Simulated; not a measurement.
# SbPbBrO2: guest atoms put in, part 2 of 3

The task, for SbPbBrO2: relax the crystal, put Li on empty sites and find the uptake energy and the swelling and test it as a host for Zn.

DFT r2SCAN, scalar-relativistic, plane waves, PAW.

### 3 Relaxing cell and atoms

The input, input.yaml:

```yaml
crystal:
  lattice:
    - [2.878616, -6.461406, 0.0]
    - [2.878616, 6.461406, 0.0]
    - [0.0, 0.0, 5.569879]
  atoms:
    - { symbol: Sb, position: [0.924622, 0.075378, 0.75] }
    - { symbol: Sb, position: [0.075378, 0.924622, 0.25] }
    - { symbol: Pb, position: [0.61228, 0.38772, 0.75] }
    - { symbol: Pb, position: [0.38772, 0.61228, 0.25] }
    - { symbol: Br, position: [0.255106, 0.744894, 0.75] }
    - { symbol: Br, position: [0.744894, 0.255106, 0.25] }
    - { symbol: O, position: [0.224975, 0.224975, 0.5] }
    - { symbol: O, position: [0.775025, 0.775025, 0.5] }
    - { symbol: O, position: [0.775025, 0.775025, 0.0] }
    - { symbol: O, position: [0.224975, 0.224975, 0.0] }
basis:
  ecutwfc: 500
kpoints:
  mp_grid: { grid: [4, 4, 4] }
hamiltonian:
  xc: r2scan
scf:
  occupations: { method: gaussian, width: 0.02 }
output:
  forces: true
  stress: true
  eigenvalues: true
relax:
  adjacent_minimum: "off"
  f_tol: 0.02
  max_steps: 70
  cell: { stress_tol: 0.1 }
```

Command:

```bash
> dft run input.yaml --threads 2 --pin off --max-ram 5120MiB --backend cpu --events-out ev --progress --plain --runs-dir out
```

Output:

```text
Warning: RAYON_NUM_THREADS=2 ignored (pool sized by the plan → 2); use --threads N
Engine: dft, aarch64-unknown-linux-gnu
Pseudopotentials: kind: paw
Pseudopotential: Sb, paw, valence charge 15, recommended cutoff 500 eV (meta_gga), Sb.paw
Pseudopotential: Pb, paw, valence charge 14, recommended cutoff 500 eV (meta_gga), Pb.paw
Pseudopotential: Br, paw, valence charge 7, recommended cutoff 500 eV (meta_gga), Br.paw
Pseudopotential: O, paw, valence charge 6, recommended cutoff 500 eV (meta_gga), O.paw
Functional definition: r2SCAN
  parameter k0 = 0.174
  parameter k1 = 0.065
  parameter a1 = 4.9479
  exchange = r2scan_x(k0 = k0, k1 = k1, a1 = a1)
  correlation = r2scan_c
Crystal: 10 atoms, lattice volume = 207.198 Å³
Basis set: ecut = 500 eV, 5257 PW (Γ), exchange–correlation on 216×216×180 points (64 copies of the dense FFT grid, shifted against one another)
Bands: 58, of which v1, the nominal top of the filled ones, is band 48 counted from 1 (47 counted from 0)
Symmetry: 8 space group operations
Space group: Cmcm (ITA 63), of the structure as read, at distance tolerance 5.9e-5 Å
k-points: 21 of 64
Non-local potential: Sb, projectors of the file, l = 0: 2, l = 1: 2, l = 2: 2, l = 3: 2
Non-local potential: Pb, projectors of the file, l = 0: 2, l = 1: 2, l = 2: 2, l = 3: 2
Non-local potential: Br, projectors of the file, l = 0: 2, l = 1: 2, l = 2: 2
Non-local potential: O, projectors of the file, l = 0: 2, l = 1: 2, l = 2: 1
PAW form: soft (Blöchl's): semilocal exchange-correlation on the pseudo side does not see the compensation charge
PAW frozen core: Sb, regenerated for the run's functional (the file was generated under x = pbe(κ = 0.804, μ = 0.2195149727645171), c = pbe(β = 0.06672455060314922))
PAW frozen core: Pb, regenerated for the run's functional (the file was generated under x = pbe(κ = 0.804, μ = 0.2195149727645171), c = pbe(β = 0.06672455060314922))
PAW frozen core: Br, regenerated for the run's functional (the file was generated under x = pbe(κ = 0.804, μ = 0.2195149727645171), c = pbe(β = 0.06672455060314922))
PAW frozen core: O, regenerated for the run's functional (the file was generated under x = pbe(κ = 0.804, μ = 0.2195149727645171), c = pbe(β = 0.06672455060314922))
PAW one-centre angular grid: Sb, 590 points (default); XC on 160 Gauss nodes
PAW one-centre angular grid: Pb, 590 points (default); XC on 160 Gauss nodes
PAW one-centre angular grid: Br, 302 points (default); XC on 160 Gauss nodes
PAW one-centre angular grid: O, 302 points (default); XC on 160 Gauss nodes
Initial density: superposition of atomic densities (neutral atoms: chi_scale 0, normalization atom), corrected by the library's trained network
Initial wavefunctions: pseudopotential atomic-orbital guess
Functional: x = r2scan, c = r2scan; τ floored in thin density (d = 2e-4 eV/Å³)
SCF iter   1: F=—  HF=-44702.934407 eV  |F-HF|=—  |Δ(HF+E_count)|=         —  Δρ=6.60e-3  dr2=8.18e-2  dr2_τ=2.11e-1  ethr=1.77e-3  ⟨swp⟩=6.3  Hψ=5125  notcnv=0  defer=1
preconditioner: auto → Resta (q_TF=auto, 2.400 Å⁻¹)  ε∞=3.5  [insulator: Δε(μ)=2.319 eV  Ē_g=14.117 eV  σ=0.020 eV  W_gap=1.00  n_scr=46 (ndim 8)  ℏωp=22.5 eV  f_vac=0.006  D(μ)=0.00/eV (n_scr^D=0)  ε∞_Penn≈3.5]
SCF iter   2: F=—  HF=-44703.065441 eV  |F-HF|=—  |Δ(HF+E_count)|=   1.31e-1  Δρ=3.62e-3  dr2=1.84e-2  dr2_τ=1.35e-3  ethr=8.52e-5  ⟨swp⟩=3.0  Hψ=2403  notcnv=0  defer=91
SCF iter   3: F=—  HF=-44703.065149 eV  |F-HF|=—  |Δ(HF+E_count)|=   2.92e-4  Δρ=8.03e-4  dr2=1.10e-3  dr2_τ=1.41e-4  ethr=1.91e-5  ⟨swp⟩=3.0  Hψ=2219  notcnv=0  defer=91
SCF iter   4: F=—  HF=-44703.065286 eV  |F-HF|=—  |Δ(HF+E_count)|=   1.37e-4  Δρ=2.88e-4  dr2=1.44e-4  dr2_τ=1.77e-5  ethr=1.15e-6  ⟨swp⟩=2.0  Hψ=1910  notcnv=0  defer=91
SCF iter   5: F=—  HF=-44703.065295 eV  |F-HF|=—  |Δ(HF+E_count)|=   8.68e-6  Δρ=1.25e-4  dr2=3.00e-5  dr2_τ=2.50e-6  ethr=1.50e-7  ⟨swp⟩=2.0  Hψ=1910  notcnv=0  defer=91
SCF iter   6: F=—  HF=-44703.065298 eV  |F-HF|=—  |Δ(HF+E_count)|=   3.81e-6  Δρ=2.64e-5  dr2=1.36e-6  dr2_τ=6.54e-8  ethr=3.12e-8  ⟨swp⟩=2.0  Hψ=1870  notcnv=0  defer=91
SCF iter   7: F=-44703.065299 eV  HF=-44703.065299 eV  |F-HF|=4.31e-8  |Δ(HF+E_count)|=   8.01e-7  Δρ=4.92e-6  dr2=5.27e-8  dr2_τ=2.72e-9  ethr=1.04e-10  ⟨swp⟩=9.9  Hψ=6934  notcnv=0
SCF 1 converged in 7 iterations: F = -44703.065299 eV  dr2 = 5.27e-8
relax step   1: F+E_penalty+E_count = -44703.06529927 eV  Δ(F+E_penalty+E_count) = +0.000e0 eV  max|allowed force component| = 5.709e-1 eV/Å  Δτ_max = 0.0000 Å  P = -2.623 GPa  Ω = 207.198 Å³  (7 SCF iters, dr2 threshold 1.00e-7 eV, accepted)
Crystal: 10 atoms, lattice volume = 199.647 Å³
Basis set: ecut = 500 eV, 5079 PW (Γ), exchange–correlation on 216×216×180 points (64 copies of the dense FFT grid, shifted against one another)
Initial density: handed on by an earlier stage of this run
Initial wavefunctions: those handed on with the density
iter 1 solved again at ethr=3.21e-5 eV; its pass at ethr=3.10e-3 eV (dr2=3.09e-2 eV) is discarded
SCF iter   1: F=—  HF=-44702.816397 eV  |F-HF|=—  |Δ(HF+E_count)|=         —  Δρ=3.66e-3  dr2=2.92e-2  dr2_τ=2.47e-1  ethr=3.21e-5  ⟨swp⟩=2.9  Hψ=6276  notcnv=0
preconditioner: auto → Resta (q_TF=auto, 2.415 Å⁻¹)  ε∞=3.5  [insulator: Δε(μ)=2.419 eV  Ē_g=14.353 eV  σ=0.020 eV  W_gap=1.00  n_scr=42 (ndim 8)  ℏωp=22.9 eV  f_vac=0.001  D(μ)=0.00/eV (n_scr^D=0)  ε∞_Penn≈3.5]
SCF iter   2: F=—  HF=-44703.089942 eV  |F-HF|=—  |Δ(HF+E_count)|=   2.74e-1  Δρ=2.33e-3  dr2=1.85e-2  dr2_τ=3.06e-4  ethr=3.05e-5  ⟨swp⟩=3.2  Hψ=2583  notcnv=0
SCF iter   3: F=—  HF=-44703.087394 eV  |F-HF|=—  |Δ(HF+E_count)|=   2.55e-3  Δρ=9.96e-4  dr2=2.73e-3  dr2_τ=1.78e-4  ethr=1.93e-5  ⟨swp⟩=3.6  Hψ=2191  notcnv=0
SCF iter   4: F=—  HF=-44703.087766 eV  |F-HF|=—  |Δ(HF+E_count)|=   3.72e-4  Δρ=7.72e-4  dr2=1.12e-3  dr2_τ=1.19e-4  ethr=2.84e-6  ⟨swp⟩=3.0  Hψ=2354  notcnv=0
SCF iter   5: F=—  HF=-44703.087597 eV  |F-HF|=—  |Δ(HF+E_count)|=   1.69e-4  Δρ=2.91e-4  dr2=1.32e-4  dr2_τ=1.48e-5  ethr=1.16e-6  ⟨swp⟩=2.0  Hψ=2114  notcnv=0
SCF iter   6: F=—  HF=-44703.087596 eV  |F-HF|=—  |Δ(HF+E_count)|=   1.17e-6  Δρ=8.36e-5  dr2=1.58e-5  dr2_τ=2.85e-7  ethr=1.38e-7  ⟨swp⟩=2.4  Hψ=1872  notcnv=0
SCF iter   7: F=—  HF=-44703.087597 eV  |F-HF|=—  |Δ(HF+E_count)|=   8.10e-7  Δρ=2.41e-5  dr2=1.61e-6  dr2_τ=3.34e-8  ethr=1.64e-8  ⟨swp⟩=2.7  Hψ=2206  notcnv=0
SCF iter   8: F=-44703.087597 eV  HF=-44703.087597 eV  |F-HF|=1.69e-7  |Δ(HF+E_count)|=   1.28e-8  Δρ=1.01e-5  dr2=3.40e-7  dr2_τ=5.19e-9  ethr=1.04e-9  ⟨swp⟩=6.8  Hψ=5116  notcnv=0
SCF 2 converged in 8 iterations: F = -44703.087597 eV  dr2 = 3.40e-7
relax step   2: F+E_penalty+E_count = -44703.08759690 eV  Δ(F+E_penalty+E_count) = -2.230e-2 eV  max|allowed force component| = 4.547e-1 eV/Å  Δτ_max = 0.0551 Å  P = +1.462 GPa  Ω = 199.647 Å³  energy of the carried Pulay correction = +1.556e-3 eV  (8 SCF iters, dr2 threshold 1.00e-6 eV, accepted)
Crystal: 10 atoms, lattice volume = 201.210 Å³
Basis set: ecut = 500 eV, 5093 PW (Γ), exchange–correlation on 216×216×180 points (64 copies of the dense FFT grid, shifted against one another)
iter 1 solved again at ethr=1.20e-5 eV; its pass at ethr=3.10e-3 eV (dr2=1.15e-2 eV) is discarded
SCF iter   1: F=—  HF=-44703.039780 eV  |F-HF|=—  |Δ(HF+E_count)|=         —  Δρ=2.73e-3  dr2=1.16e-2  dr2_τ=1.30e-1  ethr=1.20e-5  ⟨swp⟩=3.0  Hψ=5678  notcnv=0
preconditioner: auto → Resta (q_TF=auto, 2.412 Å⁻¹)  ε∞=3.6  [insulator: Δε(μ)=2.425 eV  Ē_g=14.243 eV  σ=0.020 eV  W_gap=1.00  n_scr=42 (ndim 8)  ℏωp=22.8 eV  f_vac=0.006  D(μ)=0.00/eV (n_scr^D=0)  ε∞_Penn≈3.6]
SCF iter   2: F=—  HF=-44703.122569 eV  |F-HF|=—  |Δ(HF+E_count)|=   8.28e-2  Δρ=1.65e-3  dr2=6.04e-3  dr2_τ=2.39e-4  ethr=1.20e-5  ⟨swp⟩=3.2  Hψ=2594  notcnv=0
SCF iter   3: F=—  HF=-44703.121878 eV  |F-HF|=—  |Δ(HF+E_count)|=   6.91e-4  Δρ=6.96e-4  dr2=1.35e-3  dr2_τ=6.35e-5  ethr=6.29e-6  ⟨swp⟩=2.1  Hψ=1794  notcnv=0
SCF iter   4: F=—  HF=-44703.121980 eV  |F-HF|=—  |Δ(HF+E_count)|=   1.02e-4  Δρ=5.17e-4  dr2=4.29e-4  dr2_τ=3.71e-5  ethr=1.40e-6  ⟨swp⟩=2.4  Hψ=1897  notcnv=0
SCF iter   5: F=—  HF=-44703.121933 eV  |F-HF|=—  |Δ(HF+E_count)|=   4.66e-5  Δρ=1.30e-4  dr2=3.19e-5  dr2_τ=2.38e-6  ethr=4.47e-7  ⟨swp⟩=2.0  Hψ=2016  notcnv=0
SCF iter   6: F=—  HF=-44703.121937 eV  |F-HF|=—  |Δ(HF+E_count)|=   3.72e-6  Δρ=4.16e-5  dr2=4.64e-6  dr2_τ=7.77e-8  ethr=3.32e-8  ⟨swp⟩=2.3  Hψ=1689  notcnv=0
SCF iter   7: F=-44703.121937 eV  HF=-44703.121937 eV  |F-HF|=1.42e-7  |Δ(HF+E_count)|=   4.89e-8  Δρ=1.21e-5  dr2=3.98e-7  dr2_τ=8.13e-9  ethr=1.04e-9  ⟨swp⟩=7.1  Hψ=5506  notcnv=0
SCF 3 converged in 7 iterations: F = -44703.121937 eV  dr2 = 3.98e-7
relax step   3: F+E_penalty+E_count = -44703.12193693 eV  Δ(F+E_penalty+E_count) = -3.434e-2 eV  max|allowed force component| = 1.999e-1 eV/Å  Δτ_max = 0.0372 Å  P = -0.075 GPa  Ω = 201.210 Å³  energy of the carried Pulay correction = +1.229e-3 eV  (7 SCF iters, dr2 threshold 1.00e-6 eV, accepted)
[... 10 lines left out ...]
relax step   4: F+E_penalty+E_count = -44703.12406581 eV  Δ(F+E_penalty+E_count) = -2.129e-3 eV  max|allowed force component| = 5.924e-2 eV/Å  Δτ_max = 0.0092 Å  P = -0.099 GPa  Ω = 201.885 Å³  energy of the carried Pulay correction = +1.089e-3 eV  (5 SCF iters, dr2 threshold 1.00e-6 eV, accepted)
[... 11 lines left out ...]
relax step   5: F+E_penalty+E_count = -44703.12451120 eV  Δ(F+E_penalty+E_count) = -4.454e-4 eV  max|allowed force component| = 3.942e-3 eV/Å  Δτ_max = 0.0057 Å  P = +0.006 GPa  Ω = 201.623 Å³  energy of the carried Pulay correction = +1.143e-3 eV  (6 SCF iters, dr2 threshold 2.19e-7 eV, accepted)
Initial wavefunctions: pseudopotential atomic-orbital guess (no wavefunctions were taken with the density)
iter 1 solved again at ethr=2.67e-7 eV; its pass at ethr=3.10e-3 eV (dr2=2.57e-4 eV) is discarded
SCF iter   1: F=—  HF=-44703.123296 eV  |F-HF|=—  |Δ(HF+E_count)|=         —  Δρ=4.90e-5  dr2=4.76e-7  dr2_τ=1.94e-6  ethr=2.67e-7  ⟨swp⟩=4.4  Hψ=9024  notcnv=0
preconditioner: auto → Resta (q_TF=auto, 2.411 Å⁻¹)  ε∞=3.6  [insulator: Δε(μ)=2.366 eV  Ē_g=14.254 eV  σ=0.020 eV  W_gap=1.00  n_scr=42 (ndim 8)  ℏωp=22.8 eV  f_vac=0.004  D(μ)=0.00/eV (n_scr^D=0)  ε∞_Penn≈3.6]
SCF iter   2: F=—  HF=-44703.123302 eV  |F-HF|=—  |Δ(HF+E_count)|=   6.14e-6  Δρ=2.54e-5  dr2=1.38e-7  dr2_τ=1.64e-7  ethr=4.96e-10  ⟨swp⟩=2.5  Hψ=2297  notcnv=0
SCF iter   3: F=—  HF=-44703.123302 eV  |F-HF|=—  |Δ(HF+E_count)|=   3.43e-7  Δρ=3.84e-6  dr2=2.43e-8  dr2_τ=3.51e-9  ethr=1.44e-10  ⟨swp⟩=2.0  Hψ=2016  notcnv=0
SCF iter   4: F=—  HF=-44703.123302 eV  |F-HF|=—  |Δ(HF+E_count)|=   3.53e-9  Δρ=6.63e-7  dr2=7.06e-10  dr2_τ=1.06e-10  ethr=2.53e-11  ⟨swp⟩=2.0  Hψ=1852  notcnv=0
SCF iter   5: F=-44703.123302 eV  HF=-44703.123302 eV  |F-HF|=3.64e-11  |Δ(HF+E_count)|=  5.89e-10  Δρ=2.33e-7  dr2=1.14e-10  dr2_τ=1.02e-11  ethr=1.00e-12  ⟨swp⟩=5.1  Hψ=4655  notcnv=0
SCF 6 converged in 5 iterations: F = -44703.123302 eV  dr2 = 1.14e-10
relax step   6: F+E_penalty+E_count = -44703.12330239 eV  Δ(F+E_penalty+E_count) = +1.209e-3 eV  max|allowed force component| = 3.754e-3 eV/Å  Δτ_max = 0.0000 Å  P = +0.009 GPa  Ω = 201.623 Å³  stress off target by 5.42e-2 GPa  SCF on the basis re-selected at this cell (its energy is not comparable with the rows above)  (5 SCF iters)
basis re-selected at this cell: Δ(F+E_penalty+E_count) = +1.209e-3 eV, ΔP = +0.003 GPa vs the last step (what re-selecting the basis moved, of the pressure what is left beyond the Pulay correction that the steps carried, after the strain that the cell walked since its last selection, with what the two solves' SCF thresholds leave and, on support functions, any second-order correction that the steps lacked; it is no measure of the basis error at this ecutwfc). This SCF's stress stands 5.42e-2 GPa from its target on what of the cell is left free (relax.cell.stress_tol is 1.00e-1 GPa) and its largest allowed force component is 3.75e-3 eV/Å (relax.f_tol is 2.00e-2 eV/Å): within both
SCF converged after 5 iterations
Free energy (F): -44703.123302 eV
Harris-Foulkes:  -44703.123302 eV  (|F-HF|=3.64e-11)
Internal energy: -44703.123302 eV  (E = F + TS)
E sigma→0 (E₀):  -44703.123302 eV
Fermi energy:    8.515478 eV
--- Per-component energies (eV) ---
  E_band       = -575.782211
  E_kinetic    = 1958.724485
  E_local      = -8485.604323  (includes V_loc(G=0)·N_el)
  E_nonlocal   = 1760.170926
  E_hartree    = 3562.323802
  E_xc         = -1469.200561
  E_vxc        = -1149.259943  (∫ρ·V_xc dr)
  E_paw        = -35244.859842  (= ΣΔE_a)
  E_vpaw       = -1857.170372  (= ΣTr[D̂ρ^β])
  E_aug_tail   = 0.004033  (compensation charges beyond the density's cutoff)
  E_vtau       = 72.705416  (kinetic-family band-sum trace: ∫τ·v_τ [+ j·A + Jᵃ·Aᵃ] dr)
  E_ewald      = -6787.180748
  E_core_change = 2.498928  (= ΣΔE_core)
  E_smearing   = -0.000000  (= −TS)
  E_closure    = 0.000000  (closes the sum)
  Σ components = -44703.123302   (vs F -44703.123302, Δ=0.00e0)
--- Forces (eV/Å), atoms counted from 1 ---
  atom   1  Sb     0.00000000    -0.00373803     0.00000000
  atom   2  Sb     0.00000000     0.00373803     0.00000000
  atom   3  Pb     0.00000000    -0.00375372    -0.00000000
  atom   4  Pb    -0.00000000     0.00375372     0.00000000
  atom   5  Br     0.00000000     0.00161242    -0.00000000
  atom   6  Br    -0.00000000    -0.00161242     0.00000000
  atom   7  O     -0.00119105    -0.00000000    -0.00000000
  atom   8  O      0.00119105     0.00000000     0.00000000
  atom   9  O      0.00119105    -0.00000000    -0.00000000
  atom  10  O     -0.00119105     0.00000000     0.00000000
  max |Σ_I F_I| component: 1.95e-18 eV/Å
--- Stress (GPa, compression-positive) ---
        0.014117       0.000000      -0.000000
        0.000000       0.054165      -0.000000
       -0.000000      -0.000000      -0.039951
  P = ⅓ Tr σ = 0.0094 GPa (0.094 kbar)
--- Band table (eV; the first three rows and the last of 21) ---
  k-point 0: bands = ["-22.0881", "-22.0234", "-22.0069", "-22.0057", "-21.9897", "-21.9794", "-21.9499", "-21.9204", "-21.9141", "-21.9077", "-12.8682", "-11.6270", "-11.5785", "-10.7822", "-9.1026", "-9.0728", "-9.0724", "-9.0690", "-9.0610", "-9.0597", "-9.0327", "-8.9886", "-8.8856", "-8.8050", "-7.0396", "-6.6097", "-2.2956", "-1.1911", "-0.4396", "1.5554", "1.7999", "2.2365", "2.8500", "3.2079", "4.0140", "4.3867", "4.8196", "5.0458", "5.0964", "5.1365", "5.1518", "5.4578", "5.6696", "5.7908", "5.7989", "5.8624", "5.9686", "7.3323", "9.6986", "10.0268", "11.8995", "11.9905", "12.4118", "12.8824", "12.9228", "13.4634", "13.9322", "14.0024"]
  k-point 1: bands = ["-22.0802", "-22.0295", "-22.0190", "-22.0067", "-21.9733", "-21.9731", "-21.9519", "-21.9306", "-21.9173", "-21.9044", "-12.7100", "-11.8370", "-11.4721", "-10.9107", "-9.0983", "-9.0815", "-9.0790", "-9.0678", "-9.0619", "-9.0603", "-9.0309", "-8.9978", "-8.8770", "-8.8209", "-6.9625", "-6.6572", "-1.8644", "-1.1028", "-0.3279", "1.1198", "1.9716", "1.9740", "2.3964", "3.4107", "3.4576", "4.2007", "4.5759", "5.1265", "5.2658", "5.3461", "5.4215", "5.4565", "5.7137", "5.7294", "5.8561", "5.9172", "6.1169", "7.2467", "10.6186", "10.6399", "10.9765", "12.1020", "12.2292", "13.0527", "13.1322", "13.2314", "13.2694", "14.0952"]
  k-point 2: bands = ["-22.0586", "-22.0586", "-22.0111", "-22.0111", "-21.9590", "-21.9590", "-21.9550", "-21.9550", "-21.9097", "-21.9097", "-12.2990", "-12.2990", "-11.2022", "-11.2022", "-9.0972", "-9.0972", "-9.0739", "-9.0739", "-9.0613", "-9.0613", "-9.0146", "-9.0146", "-8.8525", "-8.8525", "-6.7951", "-6.7951", "-1.1440", "-1.1440", "0.0887", "0.0887", "1.8671", "1.8671", "3.0364", "3.0364", "3.5842", "3.5842", "4.1677", "4.1677", "5.5019", "5.5019", "5.5624", "5.5624", "5.5739", "5.5739", "6.5517", "6.5517", "6.7547", "6.7547", "10.5648", "10.5648", "11.8875", "11.8875", "12.4975", "12.4975", "13.2261", "13.2261", "13.6211", "13.6211"]
  k-point 20: bands = ["-22.0586", "-22.0586", "-22.0111", "-22.0111", "-21.9590", "-21.9590", "-21.9551", "-21.9551", "-21.9097", "-21.9097", "-12.2973", "-12.2973", "-11.2018", "-11.2018", "-9.0845", "-9.0845", "-9.0716", "-9.0716", "-9.0641", "-9.0641", "-9.0261", "-9.0261", "-8.8507", "-8.8507", "-6.8128", "-6.8128", "-1.2502", "-1.2502", "0.1882", "0.1882", "2.0329", "2.0329", "3.0564", "3.0564", "4.2945", "4.2945", "4.3530", "4.3530", "4.7517", "4.7517", "5.3023", "5.3023", "5.5294", "5.5294", "5.7078", "5.7078", "7.0461", "7.0461", "11.8705", "11.8705", "12.3110", "12.3110", "12.4906", "12.4906", "13.0446", "13.0446", "13.1193", "13.1193"]
--- Relaxed structure (5 steps of the walk, 5 accepted, 1 SCFs on fresh bases) ---
  F+E_penalty+E_count = -44703.12330239 eV   max|allowed force component| = 3.754e-3 eV/Å   (the final SCF, on the basis selected at the relaxed cell)
  cell:  # Å, volume = 201.6226 Å³
    - [2.8476939641206145, -6.430259424309888, 4.144942776679783e-34]
    - [2.8476939641206145, 6.430259424309888, -6.37004276730761e-34]
    - [-7.591182718682137e-34, -4.532078402654079e-34, 5.505380271927982]
  atoms:
    - { symbol: Sb, position: [0.9248282836933256, 0.07517171630667441, 0.7500000000000001] }
    - { symbol: Sb, position: [0.07517171630667441, 0.9248282836933256, 0.25000000000000006] }
    - { symbol: Pb, position: [0.611151449554599, 0.388848550445401, 0.7500000000000001] }
    - { symbol: Pb, position: [0.388848550445401, 0.611151449554599, 0.25000000000000006] }
    - { symbol: Br, position: [0.25621155550471986, 0.7437884444952801, 0.7500000000000001] }
    - { symbol: Br, position: [0.7437884444952801, 0.25621155550471986, 0.25000000000000006] }
    - { symbol: O, position: [0.2242615328884932, 0.2242615328884932, 0.5000000000000001] }
    - { symbol: O, position: [0.775738467111507, 0.775738467111507, 0.5000000000000001] }
    - { symbol: O, position: [0.775738467111507, 0.775738467111507, 1.2317630152468808e-34] }
    - { symbol: O, position: [0.2242615328884932, 0.2242615328884932, -1.7073387814500204e-34] }
```

Wall time 1.7 min (2 threads of Arm Neoverse V2, shared host); peak memory 1.2 GiB.

Relaxation path:

```
step  energy from step 1 (eV/cell)  largest force component (eV/Å)  pressure (GPa)  volume (Å³)
   1                        0.0000                          0.5709           -2.62       207.20
   2                       -0.0223                          0.4547            1.46       199.65
   3                       -0.0566                          0.1999           -0.08       201.21
   4                       -0.0588                          0.0592           -0.10       201.88
   5                       -0.0592                          0.0039            0.01       201.62
   6                       -0.0580                          0.0038            0.01       201.62
```

Step 1 is the start. Step 6 repeats the geometry before it on a plane-wave basis chosen anew for that cell, so its energy need not be comparable with the rows above.

Lengths and angles in the start's conventional setting:

|  | before | after | change |
| --- | --- | --- | --- |
| a (Å) | 5.757 | 5.695 | -1.1 % |
| b (Å) | 12.923 | 12.861 | -0.5 % |
| c (Å) | 5.570 | 5.505 | -1.2 % |
| volume (Å³/atom) | 20.72 | 20.16 | -2.7 % |
| shortest distance (Å) | 2.137 | 2.112 | -1.2 % |
| space group (0.01 Å) | Cmcm | Cmcm | same |

Forces and stress were held to the start's 8 operations: a distortion of lower symmetry was not tested.

### 4 Next: 1 Li put on empty site 1 in one host cell


The cell holds 2 Sb, 2 Pb, 2 Br, 4 O, 1 Li: a = 7.419 Å, b = 7.419 Å, c = 5.808 Å, α = 90.00°, β = 90.00°, γ = 132.23°.

[end of part 2 of 3]
